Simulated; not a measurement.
# CH₃Ga (singlet): the correlation ladder, cc-pVDZ

Aim: climb from Hartree-Fock through coupled cluster for CH₃Ga (singlet) at one geometry and basis, and see what each rung misses.

Method: cc-pVDZ, core rule «outside noble gas», up to 15 orbitals frozen; program: unnamed code, Gaussian basis.

Plan: UHF; CCSD(T) on RHF; CCSD(T) on UHF; BCCD(T) on RHF; CISD; CCSDT(Q) on RHF; CCSDT(Q) on UHF.

20 further runs of the same task are left out: 2 for a known fault of the program, 7 that didn't finish, 11 set aside as unsound or not needed. Runs told in other sessions of the task aren't counted.

**1. What is computed**

The geometry is a PBE0/def2-TZVP stationary point (not a proven minimum) of the parent state, kept for this charge and spin. No spin-orbit coupling is included. The filled d shell of Ga may be among the frozen orbitals whatever the setting's name suggests.

5 atoms, charge 0, spin multiplicity 1.

Atoms are counted from 1 here; the program's logs count them from 0.

Bond lengths: C1–Ga2 1.914 Å, C1–H3 1.085 Å, Ga2–H4 1.568 Å, Ga2–H5 1.562 Å. Angles: Ga2–C1–H3 154.1°, C1–Ga2–H4 118.8°, C1–Ga2–H5 118.2°, H4–Ga2–H5 123.0°.

Geometry (Å):

```xyz
5
charge 0, multiplicity 1
C     0.0000   -0.0889    1.6234
Ga    0.0000    0.0091   -0.2877
H     0.0000    0.3343    2.6225
H     0.0000    1.4200   -0.9708
H     0.0000   -1.3275   -1.0966
```

In the tables R marks a restricted determinant and U an unrestricted one; energies count from the table's Hartree-Fock row.

**2. UHF**

Contents of in.yaml:

```yaml
crystal:
  periodic: [false, false, false]
  atoms:
    - {symbol: C, position_ang: [0.000000, -0.088918, 1.623428]}
    - {symbol: Ga, position_ang: [0.000000, 0.009148, -0.287682]}
    - {symbol: H, position_ang: [0.000000, 0.334283, 2.622499]}
    - {symbol: H, position_ang: [0.000000, 1.420032, -0.970828]}
    - {symbol: H, position_ang: [0.000000, -1.327540, -1.096565]}
basis:
  gaussian: {orbitals: cc-pVDZ}
magnetization: {spin_polarized: true, initial_magnetization: 0}
hamiltonian: {xc: hf}
output: {orbitals: {seedname: orbitals}}
```

Command:

```sh
dft run in.yaml --threads 1 --pin off --events-out ev --progress --plain --max-ram 2393MiB
```

The program printed:

```text
Functional definition: HF
  name "HF"
  cite "Fock, Z. Phys. 61, 126 (1930) doi:10.1007/BF01340294"
  parent pbe
  exchange = exact_x
  correlation = 0
585 factors; integrals over basis functions are off by at most 7.7e-4 eV
mean field evaluation 1: about -53405.5034 eV, gradient 9.4e0 eV
mean field evaluation 2: about -53405.5211 eV, gradient 9.4e0 eV
mean field evaluation 4: about -53406.5302 eV, gradient 1.4e0 eV
mean field evaluation 8: about -53406.5514 eV, gradient 1.5e-3 eV
mean field evaluation 16: about -53407.7253 eV, gradient 8.1e-3 eV
mean field evaluation 32: about -53407.7294 eV, gradient 1.7e-2 eV
mean field evaluation 64: about -53407.7271 eV, gradient 9.6e-3 eV
mean field evaluation 96: about -53401.7387 eV, gradient 1.1e1 eV
mean field evaluation 128: about -53406.5514 eV, gradient 5.3e-5 eV
mean field -53407.73294638 eV, -1962.6979847178 hartree, gradient 2.7e-6 eV, S^2 1.009872; 4 other end points of the search recorded, 0 dependent functions left out
reference -53407.73294638 eV, -1962.6979847178 hartree; 20, 20 occupied and 36, 36 virtual orbitals, 585 factors
Total energy: -53407.73294638 eV, -1962.6979847178 hartree
```

It took 1.6 s on 1 thread of Intel Xeon 6975P-C, shared host.

From the report: ⟨S²⟩ of the determinant 1.010 (pure singlet: 0.00). The determinant of HF (⟨S²⟩ 1.01) is far from a pure spin state, so its energy mixes those of several spin states; that is harmless only where they are near-degenerate.

The unrestricted solution breaks the spin symmetry, so the restricted determinant is unstable here.

**3. CCSD(T) on RHF**

Changes to in.yaml since step 2:

```diff
@@ -10,4 +10,3 @@
   gaussian: {orbitals: cc-pVDZ}
-magnetization: {spin_polarized: true, initial_magnetization: 0}
-hamiltonian: {xc: hf}
-output: {orbitals: {seedname: orbitals}}
+magnetization: {spin_polarized: false}
+correlation: {method: ccsd_t, electrons: outside_noble_gas}
```

The command is unchanged.

The program printed:

```text
Functional definition: HF
  name "HF"
  cite "Fock, Z. Phys. 61, 126 (1930) doi:10.1007/BF01340294"
  parent pbe
  exchange = exact_x
  correlation = 0
585 factors; integrals over basis functions are off by at most 7.7e-4 eV
mean field evaluation 1: about -53405.5034 eV, gradient 1.3e1 eV
mean field evaluation 2: about -53405.5211 eV, gradient 1.3e1 eV
mean field evaluation 4: about -53406.5302 eV, gradient 2.0e0 eV
mean field evaluation 8: about -53406.5512 eV, gradient 1.1e-1 eV
mean field evaluation 16: about -53406.5281 eV, gradient 3.2e-1 eV
mean field evaluation 32: about -53406.2323 eV, gradient 1.7e0 eV
mean field evaluation 64: about -53405.8659 eV, gradient 8.3e-3 eV
mean field evaluation 96: about -53406.5514 eV, gradient 4.4e-2 eV
mean field -53406.55139054 eV, -1962.6545633415 hartree, gradient 3.7e-6 eV, S^2 0.000000; 6 other end points of the search recorded, 0 dependent functions left out; unrestricted orbitals would lower it
mean field evaluation 128: about -53407.7278 eV, gradient 4.6e-1 eV
determinant -53406.55139054 eV, -1962.6545633415 hartree, with singles and doubles -53412.29143561 eV, -1962.8655061071 hartree
determinant -53405.86591261 eV, -1962.6293724924 hartree, with singles and doubles -53411.47109920 eV, -1962.8353593002 hartree
unrestricted determinant -53407.73294636 eV, -1962.6979847170 hartree, S^2 1.0099
15 core orbitals not correlated: weight in the atoms' cores, before any rotation towards them, 0.997 or more for the frozen orbitals, at most 0.003 for the correlated occupied ones
reference -53406.55139054 eV, -1962.6545633415 hartree; 5, 5 occupied and 36, 36 virtual orbitals, 585 factors
second order -4.64726561 eV of doubles, -0.00000000 eV of singles
cycle   1  -5.74288369 eV  change   -2.8e-3 eV  update   4.9e-3
cycle   2  -5.74476011 eV  change   -1.9e-3 eV  update   4.2e-3
cycle   3  -5.74830691 eV  change   -3.5e-3 eV  update   3.1e-3
cycle   4  -5.75053252 eV  change   -2.2e-3 eV  update   1.4e-3
cycle   5  -5.75259099 eV  change   -2.1e-3 eV  update   5.3e-4
cycle   6  -5.75330352 eV  change   -7.1e-4 eV  update   2.5e-4
cycle   7  -5.75297080 eV  change    3.3e-4 eV  update   1.2e-4
cycle   8  -5.75288094 eV  change    9.0e-5 eV  update   5.2e-5
cycle   9  -5.75287998 eV  change    9.6e-7 eV  update   2.9e-5
cycle  10  -5.75288574 eV  change   -5.8e-6 eV  update   7.9e-6
perturbative correction -0.18520107 eV, -0.0068060139 hartree
Total energy: -53412.48947735 eV, -1962.8727840068 hartree
```

Wall time 1.8 s (1 thread of Intel Xeon 6975P-C, shared host).

From the report: correlation -5.9381 eV; T1 0.026; largest double amplitude 0.16.

**4. CCSD(T) on UHF**

Changes to in.yaml since step 3:

```diff
@@ -10,3 +10,3 @@
   gaussian: {orbitals: cc-pVDZ}
-magnetization: {spin_polarized: false}
+magnetization: {spin_polarized: true, initial_magnetization: 0}
 correlation: {method: ccsd_t, electrons: outside_noble_gas}
```

Same command.

The program printed:

```text
Functional definition: HF
  name "HF"
  cite "Fock, Z. Phys. 61, 126 (1930) doi:10.1007/BF01340294"
  parent pbe
  exchange = exact_x
  correlation = 0
585 factors; integrals over basis functions are off by at most 7.7e-4 eV
mean field evaluation 1: about -53405.5034 eV, gradient 9.4e0 eV
mean field evaluation 2: about -53405.5211 eV, gradient 9.4e0 eV
mean field evaluation 4: about -53406.5302 eV, gradient 1.4e0 eV
mean field evaluation 8: about -53406.5514 eV, gradient 1.5e-3 eV
mean field evaluation 16: about -53407.7253 eV, gradient 8.5e-3 eV
mean field evaluation 32: about -53407.7329 eV, gradient 1.3e-4 eV
mean field evaluation 64: about -53407.7329 eV, gradient 2.1e-6 eV
mean field evaluation 96: about -53406.5514 eV, gradient 2.6e-6 eV
mean field evaluation 128: about -53407.7312 eV, gradient 1.8e-1 eV
mean field evaluation 160: about -53407.2784 eV, gradient 2.5e0 eV
mean field evaluation 192: about -53407.7329 eV, gradient 5.6e-3 eV
mean field evaluation 224: about -53402.7633 eV, gradient 6.8e0 eV
mean field evaluation 256: about -53406.5514 eV, gradient 6.5e-3 eV
mean field evaluation 288: about -53405.8659 eV, gradient 9.7e-4 eV
mean field evaluation 320: about -53405.8659 eV, gradient 1.4e-2 eV
mean field evaluation 352: about -53401.5487 eV, gradient 7.4e-3 eV
mean field evaluation 384: about -53407.7329 eV, gradient 9.6e-4 eV
mean field evaluation 416: about -53401.4913 eV, gradient 1.1e1 eV
mean field evaluation 448: about -53401.6243 eV, gradient 1.2e1 eV
mean field -53407.73294638 eV, -1962.6979847178 hartree, gradient 1.8e-6 eV, S^2 1.009872; 12 other end points of the search recorded, 0 dependent functions left out
determinant -53407.73294638 eV, -1962.6979847178 hartree, with singles and doubles -53413.00641354 eV, -1962.8917810614 hartree
determinant -53406.55139054 eV, -1962.6545633415 hartree, with singles and doubles -53412.29162218 eV, -1962.8655129637 hartree
determinant -53405.86591261 eV, -1962.6293724924 hartree, with singles and doubles -53411.46898190 eV, -1962.8352814909 hartree
15 core orbitals not correlated: weight in the atoms' cores, before any rotation towards them, 0.996 or more for the frozen orbitals, at most 0.003 for the correlated occupied ones
reference -53407.73294638 eV, -1962.6979847178 hartree; 5, 5 occupied and 36, 36 virtual orbitals, 585 factors
second order -4.16175184 eV of doubles, -0.00000000 eV of singles
cycle   1  -5.27770526 eV  change   -4.2e-3 eV  update   7.5e-3
cycle   2  -5.28591702 eV  change   -8.2e-3 eV  update   6.3e-3
cycle   3  -5.29558788 eV  change   -9.7e-3 eV  update   4.7e-3
cycle   4  -5.30527348 eV  change   -9.7e-3 eV  update   3.2e-3
cycle   5  -5.31536893 eV  change   -1.0e-2 eV  update   1.5e-3
cycle   6  -5.31801414 eV  change   -2.6e-3 eV  update   4.9e-4
cycle   7  -5.31823020 eV  change   -2.2e-4 eV  update   2.3e-4
cycle   8  -5.31804664 eV  change    1.8e-4 eV  update   7.9e-5
cycle   9  -5.31803934 eV  change    7.3e-6 eV  update   2.7e-5
cycle  10  -5.31805782 eV  change   -1.8e-5 eV  update   1.2e-5
cycle  11  -5.31806845 eV  change   -1.1e-5 eV  update   4.9e-6
perturbative correction -0.22718213 eV, -0.0083487892 hartree
WARN: the results are in doubt because among natural orbitals the method converges to other amplitudes
Total energy: -53413.27819695 eV, -1962.9017689178 hartree
In doubt: among natural orbitals the method converges to other amplitudes
```

Run time: 5.5 s. Hardware: 1 thread of Intel Xeon 6975P-C, shared host.

From the report: ⟨S²⟩ of the determinant 1.010 (pure singlet: 0.00); correlation -5.5453 eV; T1 0.012; largest double amplitude 0.18. The determinant of CCSD(T) (⟨S²⟩ 1.01) is far from a pure spin state, so its energy mixes those of several spin states; high orders of coupled cluster remove much of that, low ones don't. The program marks this result as in doubt; its last lines say why.

**5. BCCD(T) on RHF**

Changes to in.yaml since step 4:

```diff
@@ -10,3 +10,3 @@
   gaussian: {orbitals: cc-pVDZ}
-magnetization: {spin_polarized: true, initial_magnetization: 0}
-correlation: {method: ccsd_t, electrons: outside_noble_gas}
+magnetization: {spin_polarized: false}
+correlation: {method: bccd_t, electrons: outside_noble_gas}
```

The command is unchanged.

The program printed:

```text
Functional definition: HF
  name "HF"
  cite "Fock, Z. Phys. 61, 126 (1930) doi:10.1007/BF01340294"
  parent pbe
  exchange = exact_x
  correlation = 0
585 factors; integrals over basis functions are off by at most 7.7e-4 eV
mean field evaluation 1: about -53405.5034 eV, gradient 1.3e1 eV
mean field evaluation 2: about -53405.5211 eV, gradient 1.3e1 eV
mean field evaluation 4: about -53406.5302 eV, gradient 2.0e0 eV
mean field evaluation 8: about -53406.5512 eV, gradient 1.1e-1 eV
mean field evaluation 16: about -53406.5281 eV, gradient 3.2e-1 eV
mean field evaluation 32: about -53406.2323 eV, gradient 1.7e0 eV
mean field evaluation 64: about -53405.8659 eV, gradient 8.3e-3 eV
mean field evaluation 96: about -53406.5514 eV, gradient 4.4e-2 eV
mean field -53406.55139054 eV, -1962.6545633415 hartree, gradient 3.7e-6 eV, S^2 0.000000; 6 other end points of the search recorded, 0 dependent functions left out; unrestricted orbitals would lower it
mean field evaluation 128: about -53407.7278 eV, gradient 4.6e-1 eV
determinant -53406.55139054 eV, -1962.6545633415 hartree, with singles and doubles -53412.29143561 eV, -1962.8655061071 hartree
determinant -53405.86591261 eV, -1962.6293724924 hartree, with singles and doubles -53411.47109920 eV, -1962.8353593002 hartree
unrestricted determinant -53407.73294636 eV, -1962.6979847170 hartree, S^2 1.0099
15 core orbitals not correlated: weight in the atoms' cores, before any rotation towards them, 0.997 or more for the frozen orbitals, at most 0.003 for the correlated occupied ones
reference -53406.55139054 eV, -1962.6545633415 hartree; 5, 5 occupied and 36, 36 virtual orbitals, 585 factors
second order -4.64726561 eV of doubles, -0.00000000 eV of singles
cycle   1  -5.72876333 eV  change    1.1e-2 eV  update   8.6e-3
cycle   2  -5.73111821 eV  change   -2.4e-3 eV  update   4.0e-3
cycle   3  -5.73091319 eV  change    2.1e-4 eV  update   3.3e-3
cycle   4  -5.73377662 eV  change   -2.9e-3 eV  update   2.4e-3
cycle   5  -5.73720366 eV  change   -3.4e-3 eV  update   1.3e-3
cycle   6  -5.73845678 eV  change   -1.3e-3 eV  update   6.3e-4
cycle   7  -5.73876063 eV  change   -3.0e-4 eV  update   2.8e-4
cycle   8  -5.73883010 eV  change   -6.9e-5 eV  update   1.3e-4
cycle   9  -5.73882167 eV  change    8.4e-6 eV  update   6.5e-5
cycle  10  -5.73882089 eV  change    7.9e-7 eV  update   2.6e-5
cycle  11  -5.73882322 eV  change   -2.3e-6 eV  update   1.1e-5
perturbative correction -0.19995141 eV, -0.0073480786 hartree
Total energy: -53412.49016516 eV, -1962.8728092834 hartree
```

It took 1.8 s on 1 thread of Intel Xeon 6975P-C, shared host.

From the report: correlation -5.9388 eV; largest double amplitude 0.16.

**6. CISD**

Changes to in.yaml since step 5:

```diff
@@ -10,3 +10,2 @@
   gaussian: {orbitals: cc-pVDZ}
-magnetization: {spin_polarized: false}
-correlation: {method: bccd_t, electrons: outside_noble_gas}
+correlation: {active_space: {ras: {orbitals: [5, 0, 36], electrons: 10, max_holes: 2, max_particles: 2}, fixed_orbitals: true}}
```

Same command.

The program printed:

```text
Functional definition: HF
  name "HF"
  cite "Fock, Z. Phys. 61, 126 (1930) doi:10.1007/BF01340294"
  parent pbe
  exchange = exact_x
  correlation = 0
585 factors; integrals over basis functions are off by at most 7.7e-4 eV
mean field evaluation 1: about -53405.5034 eV, gradient 1.3e1 eV
mean field evaluation 2: about -53405.5211 eV, gradient 1.3e1 eV
mean field evaluation 4: about -53406.5302 eV, gradient 2.0e0 eV
mean field evaluation 8: about -53406.5512 eV, gradient 1.1e-1 eV
mean field evaluation 16: about -53405.8659 eV, gradient 1.9e-2 eV
mean field evaluation 32: about -53406.5513 eV, gradient 5.7e-2 eV
mean field -53406.55139054 eV, -1962.6545633415 hartree, gradient 3.7e-6 eV, S^2 0.000000; 6 other end points of the search recorded, 0 dependent functions left out
reference -53406.55139054 eV, -1962.6545633415 hartree; 20, 20 occupied and 36, 36 virtual orbitals, 585 factors
state -53411.82796890 eV, -1962.8484740197 hartree
Total energy: -53411.82796890 eV, -1962.8484740197 hartree
```

Run time: 1.1 s. Hardware: 1 thread of Intel Xeon 6975P-C, shared host.

From the report: 24,101 determinants.

**7. CCSDT(Q) on RHF**

Changes to in.yaml since step 6:

```diff
@@ -10,2 +10,3 @@
   gaussian: {orbitals: cc-pVDZ}
-correlation: {active_space: {ras: {orbitals: [5, 0, 36], electrons: 10, max_holes: 2, max_particles: 2}, fixed_orbitals: true}}
+magnetization: {spin_polarized: false}
+correlation: {method: ccsdt_q, electrons: outside_noble_gas}
```

The command is unchanged.

The program printed:

```text
Functional definition: HF
  name "HF"
  cite "Fock, Z. Phys. 61, 126 (1930) doi:10.1007/BF01340294"
  parent pbe
  exchange = exact_x
  correlation = 0
1088 factors; integrals over basis functions are off by at most 1.8e-7 eV
mean field evaluation 1: about -53405.4993 eV, gradient 1.3e1 eV
mean field evaluation 2: about -53405.5207 eV, gradient 1.3e1 eV
mean field evaluation 4: about -53406.5304 eV, gradient 2.0e0 eV
mean field evaluation 8: about -53406.5514 eV, gradient 1.1e-1 eV
mean field evaluation 16: about -53406.5238 eV, gradient 3.2e-1 eV
mean field evaluation 32: about -53406.2347 eV, gradient 1.6e0 eV
mean field evaluation 64: about -53405.8661 eV, gradient 2.6e-2 eV
mean field evaluation 96: about -53406.5486 eV, gradient 6.2e-1 eV
mean field -53406.55158146 eV, -1962.6545703579 hartree, gradient 3.6e-6 eV, S^2 0.000000; 6 other end points of the search recorded, 0 dependent functions left out; unrestricted orbitals would lower it
mean field evaluation 128: about -53406.2566 eV, gradient 8.8e-1 eV
mean field evaluation 160: about -53407.7255 eV, gradient 8.4e-3 eV
mean field evaluation 192: about -53406.5516 eV, gradient 1.1e-3 eV
mean field evaluation 224: about -53407.7254 eV, gradient 3.8e-3 eV
mean field evaluation 256: about -53406.3676 eV, gradient 6.2e-1 eV
determinant -53406.55158146 eV, -1962.6545703579 hartree, with singles and doubles -53412.29164646 eV, -1962.8655138557 hartree
determinant -53405.86610054 eV, -1962.6293793986 hartree, with singles and doubles -53411.47130237 eV, -1962.8353667665 hartree
unrestricted determinant -53407.73313807 eV, -1962.6979917624 hartree, S^2 1.0099
15 core orbitals not correlated: weight in the atoms' cores, before any rotation towards them, 0.997 or more for the frozen orbitals, at most 0.003 for the correlated occupied ones
reference -53406.55158146 eV, -1962.6545703579 hartree; 5, 5 occupied and 36, 36 virtual orbitals, 1088 factors
second order -4.64731615 eV of doubles, -0.00000000 eV of singles
cycle   1  -5.36828864 eV  change   -7.2e-1 eV  update   8.5e-2
cycle   2  -5.74342715 eV  change   -3.8e-1 eV  update   4.3e-2
cycle   3  -5.90579254 eV  change   -1.6e-1 eV  update   3.3e-2
cycle   4  -5.92785281 eV  change   -2.2e-2 eV  update   2.0e-2
cycle   5  -5.94123618 eV  change   -1.3e-2 eV  update   1.5e-2
cycle   6  -5.95976651 eV  change   -1.9e-2 eV  update   1.1e-2
cycle   7  -5.97396421 eV  change   -1.4e-2 eV  update   8.9e-3
cycle   8  -5.98352145 eV  change   -9.6e-3 eV  update   7.0e-3
cycle   9  -6.00149051 eV  change   -1.8e-2 eV  update   5.2e-3
cycle  10  -5.99994358 eV  change    1.5e-3 eV  update   3.6e-3
cycle  11  -6.00211892 eV  change   -2.2e-3 eV  update   2.5e-3
cycle  12  -6.00472626 eV  change   -2.6e-3 eV  update   1.3e-3
cycle  13  -6.00541123 eV  change   -6.8e-4 eV  update   7.4e-4
cycle  14  -6.00661698 eV  change   -1.2e-3 eV  update   4.0e-4
cycle  15  -6.00689601 eV  change   -2.8e-4 eV  update   2.1e-4
cycle  16  -6.00675733 eV  change    1.4e-4 eV  update   1.3e-4
cycle  17  -6.00670556 eV  change    5.2e-5 eV  update   7.9e-5
cycle  18  -6.00669078 eV  change    1.5e-5 eV  update   3.7e-5
cycle  19  -6.00671048 eV  change   -2.0e-5 eV  update   2.1e-5
cycle  20  -6.00672743 eV  change   -1.7e-5 eV  update   1.1e-5
cycle  21  -6.00673120 eV  change   -3.8e-6 eV  update   6.4e-6
cycle  22  -6.00672936 eV  change    1.8e-6 eV  update   4.6e-6
cycle  23  -6.00672983 eV  change   -4.8e-7 eV  update   3.6e-6
cycle  24  -6.00673105 eV  change   -1.2e-6 eV  update   2.4e-6
cycle  25  -6.00673441 eV  change   -3.4e-6 eV  update   1.8e-6
cycle  26  -6.00673941 eV  change   -5.0e-6 eV  update   1.2e-6
cycle  27  -6.00673995 eV  change   -5.4e-7 eV  update   7.1e-7
cycle  28  -6.00674095 eV  change   -1.0e-6 eV  update   4.1e-7
cycle  29  -6.00674115 eV  change   -2.0e-7 eV  update   2.2e-7
perturbative correction -0.02191957 eV, -0.0008055293 hartree
Total energy: -53412.58024218 eV, -1962.8761195529 hartree
```

It took 10 s on 1 thread of Intel Xeon 6975P-C, shared host.

From the report: correlation -6.0287 eV; T1 0.028; largest double amplitude 0.31.

(Part 1 of 2 ends here.)
